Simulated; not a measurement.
# Hf3N4: a trial structure relaxed

Where does Hf3N4 go from the start given, structure reported for this formula (I-43d, No. 220)?

Method: DFT PBE, scalar-relativistic, plane waves, PAW.

## (1) The starting structure

Symmetry: I-43d, No. 220, cubic system. The conventional cell has a = 6.701 Å, b = 6.701 Å, c = 6.701 Å, α = 90.00°, β = 90.00°, γ = 90.00°. Hf (site symmetry -4) has 8 N at 2.18 to 2.47 Å as nearest neighbours. N (site symmetry 3) has 6 Hf at 2.18 to 2.47 Å as nearest neighbours.

Structure file:

```
CELL_PARAMETERS angstrom
-3.35050 3.35050 3.35050
3.35050 -3.35050 3.35050
3.35050 3.35050 -3.35050
ATOMIC_POSITIONS crystal
Hf 0.25000 0.62500 0.37500
Hf 0.37500 0.25000 0.62500
Hf 0.75000 0.87500 0.12500
Hf 0.12500 0.75000 0.87500
Hf 0.62500 0.37500 0.25000
Hf 0.87500 0.12500 0.75000
N 0.12600 0.12600 0.12600
N 0.87400 0.50000 0.00000
N 0.50000 0.00000 0.37400
N 0.00000 0.87400 0.50000
N 0.37400 0.50000 0.00000
N 0.62600 0.62600 0.62600
N 0.00000 0.37400 0.50000
N 0.50000 0.00000 0.87400
```

## (2) Quick check of gap, pressure and forces

The input, input.yaml:

```yaml
crystal:
  lattice:
    - [-3.3505, 3.3505, 3.3505]
    - [3.3505, -3.3505, 3.3505]
    - [3.3505, 3.3505, -3.3505]
  atoms:
    - { symbol: Hf, position: [0.25, 0.625, 0.375] }
    - { symbol: Hf, position: [0.375, 0.25, 0.625] }
    - { symbol: Hf, position: [0.75, 0.875, 0.125] }
    - { symbol: Hf, position: [0.125, 0.75, 0.875] }
    - { symbol: Hf, position: [0.625, 0.375, 0.25] }
    - { symbol: Hf, position: [0.875, 0.125, 0.75] }
    - { symbol: "N", position: [0.126, 0.126, 0.126] }
    - { symbol: "N", position: [0.874, 0.5, 0.0] }
    - { symbol: "N", position: [0.5, 0.0, 0.374] }
    - { symbol: "N", position: [0.0, 0.874, 0.5] }
    - { symbol: "N", position: [0.374, 0.5, 0.0] }
    - { symbol: "N", position: [0.626, 0.626, 0.626] }
    - { symbol: "N", position: [0.0, 0.374, 0.5] }
    - { symbol: "N", position: [0.5, 0.0, 0.874] }
basis:
  ecutwfc: 420
kpoints:
  mp_grid: { grid: [4, 4, 4] }
hamiltonian:
  xc: pbe
scf:
  occupations: { method: gaussian, width: 0.1 }
  lower_state_search: "off"
output:
  forces: true
  stress: true
  eigenvalues: true
```

Run with:

```bash
$ dft run input.yaml --threads 1 --pin off --max-ram 2560MiB --backend cpu --events-out ev --progress --plain --runs-dir out
```

The log of the run:

```text
Warning: RAYON_NUM_THREADS=1 ignored (pool sized by the plan → 1); use --threads N
Engine: dft, x86_64-unknown-linux-gnu
Pseudopotentials: kind: paw
Pseudopotential: Hf, paw, valence charge 26, recommended cutoff 420 eV (normal), Hf.paw
Pseudopotential: N, paw, valence charge 5, recommended cutoff 420 eV (normal), N.paw
Functional definition: PBE
  parameter kappa = 0.804
  parameter beta = 0.06672455060314922
  exchange = pbe_x(kappa = kappa, mu = beta*pi^2/3)
  correlation = pbe_c(beta = beta)
Crystal: 14 atoms, lattice volume = 150.449 Å³
Basis set: ecut = 420 eV, 2899 PW (Γ), exchange–correlation on 80×80×80 points (8 copies of the dense FFT grid, shifted against one another)
Bands: 118, of which v1, the nominal top of the filled ones, is band 98 counted from 1 (97 counted from 0)
Symmetry: 24 space group operations
Space group: I-43d (ITA 220), of the structure as read, at distance tolerance 5.3e-5 Å
k-points: 8 of 64 (time reversal used)
Non-local potential: Hf, projectors of the file, l = 0: 3, l = 1: 2, l = 2: 2, l = 3: 3
Non-local potential: N, projectors of the file, l = 0: 2, l = 1: 2, l = 2: 1
PAW form: soft (Blöchl's): semilocal exchange-correlation on the pseudo side does not see the compensation charge
PAW one-centre angular grid: Hf, 590 points (default); XC on 64 Gauss nodes
PAW one-centre angular grid: N, 110 points (default); XC on 64 Gauss nodes
Initial density: superposition of atomic densities (neutral atoms: chi_scale 0, normalization atom), corrected by the library's trained network
Initial wavefunctions: pseudopotential atomic-orbital guess
Functional: x = pbe(κ = 0.804, μ = 0.2195149727645171), c = pbe(β = 0.06672455060314922)
SCF iter   1: F=—  HF=-97421.260954 eV  |F-HF|=—  |Δ(HF+E_count)|=         —  Δρ=3.48e-3  dr2=5.68e-3  ethr=1.77e-3  ⟨swp⟩=5.0  Hψ=2863  notcnv=0  defer=2
preconditioner: auto → Resta (q_TF=auto, 2.851 Å⁻¹)  ε∞=6.3  [insulator: Δε(μ)=1.004 eV  Ē_g=17.780 eV  σ=0.100 eV  W_gap=1.00  n_scr=54 (ndim 8)  ℏωp=41.1 eV  f_vac=0.000  D(μ)=0.00/eV (n_scr^D=0)  ε∞_Penn≈6.3]
SCF iter   2: F=—  HF=-97421.262161 eV  |F-HF|=—  |Δ(HF+E_count)|=   1.21e-3  Δρ=1.96e-3  dr2=1.90e-3  ethr=2.90e-6  ⟨swp⟩=2.0  Hψ=1624  notcnv=0  defer=12
SCF iter   3: F=—  HF=-97421.263498 eV  |F-HF|=—  |Δ(HF+E_count)|=   1.34e-3  Δρ=3.19e-4  dr2=1.08e-4  ethr=9.67e-7  ⟨swp⟩=2.0  Hψ=1542  notcnv=0  defer=3
automatic band count: iteration 3 solves 113 bands in place of 118: the levels show a gap, and the empty bands left out lie too high to hold charge; the band table lists the bands solved (type scf.n_extra_bands for more)
SCF iter   4: F=—  HF=-97421.263450 eV  |F-HF|=—  |Δ(HF+E_count)|=   4.73e-5  Δρ=1.60e-4  dr2=2.48e-5  ethr=5.50e-8  ⟨swp⟩=2.0  Hψ=1617  notcnv=0  defer=3
SCF iter   5: F=—  HF=-97421.263456 eV  |F-HF|=—  |Δ(HF+E_count)|=   5.92e-6  Δρ=8.58e-5  dr2=1.07e-5  ethr=1.27e-8  ⟨swp⟩=2.0  Hψ=1425  notcnv=0  defer=3
SCF iter   6: F=—  HF=-97421.263454 eV  |F-HF|=—  |Δ(HF+E_count)|=   2.53e-6  Δρ=2.21e-5  dr2=4.86e-7  ethr=5.47e-9  ⟨swp⟩=2.0  Hψ=1425  notcnv=0  defer=3
SCF iter   7: F=-97421.263454 eV  HF=-97421.263454 eV  |F-HF|=1.63e-8  |Δ(HF+E_count)|=   9.76e-9  Δρ=6.86e-6  dr2=4.96e-8  ethr=5.10e-11  ⟨swp⟩=8.5  Hψ=4019  notcnv=0
SCF 1 converged in 7 iterations: F = -97421.263454 eV  dr2 = 4.96e-8
SCF converged after 7 iterations
Free energy (F): -97421.263454 eV
Harris-Foulkes:  -97421.263454 eV  (|F-HF|=1.63e-8)
Internal energy: -97421.263454 eV  (E = F + TS)
E sigma→0 (E₀):  -97421.263454 eV
Fermi energy:    21.749183 eV
--- Per-component energies (eV) ---
  E_band       = 1000.822675
  E_kinetic    = 3592.335179
  E_local      = -29164.968447  (includes V_loc(G=0)·N_el)
  E_nonlocal   = -7095.412763
  E_hartree    = 13750.868558
  E_xc         = -2290.142093
  E_vxc        = -2221.312153  (∫ρ·V_xc dr)
  E_paw        = -42582.809526  (= ΣΔE_a)
  E_vpaw       = 8388.439120  (= ΣTr[D̂ρ^β])
  E_aug_tail   = 0.000764  (compensation charges beyond the density's cutoff)
  E_ewald      = -33631.135126
  E_smearing   = -0.000000  (= −TS)
  E_closure    = -0.000000  (closes the sum)
  Σ components = -97421.263454   (vs F -97421.263454, Δ=0.00e0)
--- Forces (eV/Å), atoms counted from 1 ---
  atom   1  Hf    -0.00000000    -0.00000000     0.00000000
  atom   2  Hf    -0.00000000     0.00000000    -0.00000000
  atom   3  Hf     0.00000000    -0.00000000     0.00000000
  atom   4  Hf    -0.00000000    -0.00000000    -0.00000000
  atom   5  Hf    -0.00000000     0.00000000     0.00000000
  atom   6  Hf    -0.00000000     0.00000000    -0.00000000
  atom   7  N      0.18307303     0.18307303     0.18307303
  atom   8  N      0.18307303    -0.18307303    -0.18307303
  atom   9  N     -0.18307303    -0.18307303     0.18307303
  atom  10  N     -0.18307303     0.18307303    -0.18307303
  atom  11  N      0.18307303    -0.18307303    -0.18307303
  atom  12  N      0.18307303     0.18307303     0.18307303
  atom  13  N     -0.18307303     0.18307303    -0.18307303
  atom  14  N     -0.18307303    -0.18307303     0.18307303
  max |Σ_I F_I| component: 1.94e-16 eV/Å
--- Stress (GPa, compression-positive) ---
        6.531801       0.000000      -0.000000
       -0.000000       6.531801       0.000000
        0.000000       0.000000       6.531801
  P = ⅓ Tr σ = 6.5318 GPa (65.318 kbar)
--- Band table (eV; the first three rows and the last of 8) ---
  k-point 0: bands = ["-40.2933", "-40.2375", "-40.2375", "-40.2375", "-40.2166", "-40.2166", "-9.4260", "-9.4260", "-9.4260", "-9.3376", "-9.3376", "-9.3376", "-9.3168", "-8.9406", "-8.9406", "-8.9385", "-8.9385", "-8.9385", "-8.7339", "-8.7339", "-8.7339", "-8.7007", "-8.7007", "-8.7007", "5.2282", "6.7798", "8.0603", "8.0603", "8.0603", "8.0997", "8.0997", "8.0997", "9.8136", "9.8217", "9.8217", "9.8217", "9.8280", "9.8280", "9.8292", "9.8292", "9.8292", "9.8302", "9.8302", "9.8302", "9.8438", "9.8453", "9.8453", "9.8453", "9.8463", "9.8463", "9.8463", "9.8553", "9.8553", "9.8715", "9.8715", "9.8715", "9.8715", "9.8715", "9.8921", "9.8921", "9.8921", "9.8926", "9.8934", "9.8934", "9.8934", "9.9075", "9.9075", "9.9075", "9.9834", "9.9834", "9.9834", "10.0561", "10.0561", "10.0561", "14.9207", "14.9207", "14.9207", "14.9423", "14.9423", "16.3725", "16.3725", "16.4747", "17.8292", "17.8292", "17.8292", "18.4310", "18.4310", "18.4310", "18.7466", "19.4486", "19.4486", "19.4486", "19.9301", "19.9301", "19.9301", "21.2448", "21.2448", "21.2448", "22.2496", "22.2496", "23.1328", "23.1328", "23.1328", "25.1288", "25.1288", "25.1288", "26.4267", "26.4267", "26.4267", "26.7612", "26.8729", "26.8729", "26.8729"]
  k-point 1: bands = ["-40.2840", "-40.2431", "-40.2383", "-40.2381", "-40.2185", "-40.2168", "-9.4565", "-9.4482", "-9.3818", "-9.3690", "-9.2721", "-9.2331", "-9.1879", "-9.0841", "-9.0138", "-8.9338", "-8.8746", "-8.8472", "-8.8079", "-8.7941", "-8.7749", "-8.7400", "-8.7054", "-8.7033", "5.6569", "6.9388", "7.7117", "7.8660", "7.9288", "7.9354", "8.0527", "8.0731", "9.8157", "9.8171", "9.8174", "9.8195", "9.8211", "9.8230", "9.8266", "9.8281", "9.8301", "9.8328", "9.8356", "9.8368", "9.8373", "9.8407", "9.8443", "9.8447", "9.8510", "9.8544", "9.8579", "9.8587", "9.8639", "9.8652", "9.8719", "9.8721", "9.8727", "9.8767", "9.8866", "9.8894", "9.8908", "9.8908", "9.8948", "9.8955", "9.8957", "9.9009", "9.9035", "9.9104", "9.9395", "9.9667", "9.9842", "10.0124", "10.0270", "10.0276", "14.6405", "14.9910", "15.5068", "15.6757", "15.8259", "16.5336", "16.5786", "16.6767", "17.5391", "17.5889", "17.8491", "18.3426", "18.3621", "18.4039", "18.5141", "19.0889", "19.1402", "19.2240", "19.3263", "19.3547", "19.9271", "20.2231", "20.7230", "20.9679", "22.9844", "23.1068", "23.6291", "23.7147", "23.9197", "24.6170", "24.9352", "25.1359", "26.1716", "26.2707", "26.4065", "26.5169", "26.8252", "27.0624", "27.1354"]
  k-point 2: bands = ["-40.2624", "-40.2624", "-40.2390", "-40.2390", "-40.2182", "-40.2182", "-9.4513", "-9.4513", "-9.3369", "-9.3369", "-9.1862", "-9.1862", "-9.0868", "-9.0868", "-9.0541", "-9.0541", "-8.8876", "-8.8876", "-8.8470", "-8.8470", "-8.7595", "-8.7595", "-8.7139", "-8.7139", "6.6742", "6.6742", "7.4165", "7.4165", "7.8041", "7.8041", "8.0173", "8.0173", "9.8142", "9.8142", "9.8173", "9.8173", "9.8225", "9.8225", "9.8269", "9.8269", "9.8296", "9.8296", "9.8387", "9.8387", "9.8419", "9.8419", "9.8468", "9.8468", "9.8510", "9.8510", "9.8594", "9.8594", "9.8631", "9.8631", "9.8724", "9.8724", "9.8782", "9.8782", "9.8865", "9.8865", "9.8903", "9.8903", "9.8930", "9.8930", "9.8958", "9.8958", "9.9000", "9.9000", "9.9339", "9.9339", "9.9813", "9.9813", "10.0090", "10.0090", "15.2383", "15.2383", "15.9049", "15.9049", "16.7205", "16.7205", "17.0466", "17.0466", "17.2808", "17.2808", "17.4583", "17.4583", "18.3491", "18.3491", "18.6617", "18.6617", "18.8322", "18.8322", "19.1875", "19.1875", "19.6839", "19.6839", "20.3611", "20.3611", "23.8694", "23.8694", "23.9236", "23.9236", "24.8192", "24.8192", "25.4718", "25.4718", "25.7101", "25.7101", "26.2557", "26.2557", "26.5339", "26.5339", "26.9053"]
  k-point 7: bands = ["-40.2399", "-40.2399", "-40.2399", "-40.2399", "-40.2399", "-40.2399", "-9.2746", "-9.2746", "-9.2746", "-9.2746", "-9.2746", "-9.2746", "-9.1888", "-9.1888", "-8.8681", "-8.8681", "-8.8681", "-8.8681", "-8.8681", "-8.8681", "-8.8613", "-8.8613", "-8.8613", "-8.8613", "7.2266", "7.2266", "7.2266", "7.2266", "7.2266", "7.2266", "8.3441", "8.3441", "9.8242", "9.8242", "9.8242", "9.8242", "9.8242", "9.8242", "9.8331", "9.8331", "9.8331", "9.8331", "9.8353", "9.8353", "9.8353", "9.8353", "9.8353", "9.8353", "9.8625", "9.8625", "9.8625", "9.8625", "9.8625", "9.8625", "9.8715", "9.8715", "9.8715", "9.8715", "9.8715", "9.8715", "9.8772", "9.8772", "9.8950", "9.8950", "9.8950", "9.8950", "9.9152", "9.9152", "9.9152", "9.9152", "9.9152", "9.9152", "10.1832", "10.1832", "15.8710", "15.8710", "15.8710", "15.8710", "15.8710", "15.8710", "16.7190", "16.7190", "16.7190", "16.7190", "16.7190", "16.7190", "18.6307", "18.6307", "18.6307", "18.6307", "18.6307", "18.6307", "19.4433", "19.4433", "20.6581", "20.6581", "20.6581", "20.6581", "25.0482", "25.0482", "25.0482", "25.0482", "25.0482", "25.0482", "25.5718", "25.5718", "26.0957", "26.0957", "26.0957", "26.0957", "26.3016", "26.3016", "26.3016"]
```

Wall time 15 s (1 thread of Intel Xeon Platinum 8259CL at 2.50GHz (Skylake/Cascade Lake), shared host); peak memory 0.51 GiB.

Read-out: pressure 6.5 GPa, largest force 0.32 eV/Å, gap on this mesh 1.00 eV. With stress or forces this large, a rough relaxation on a coarse mesh goes ahead of the careful one.

(Continued in part 2 of 3.)
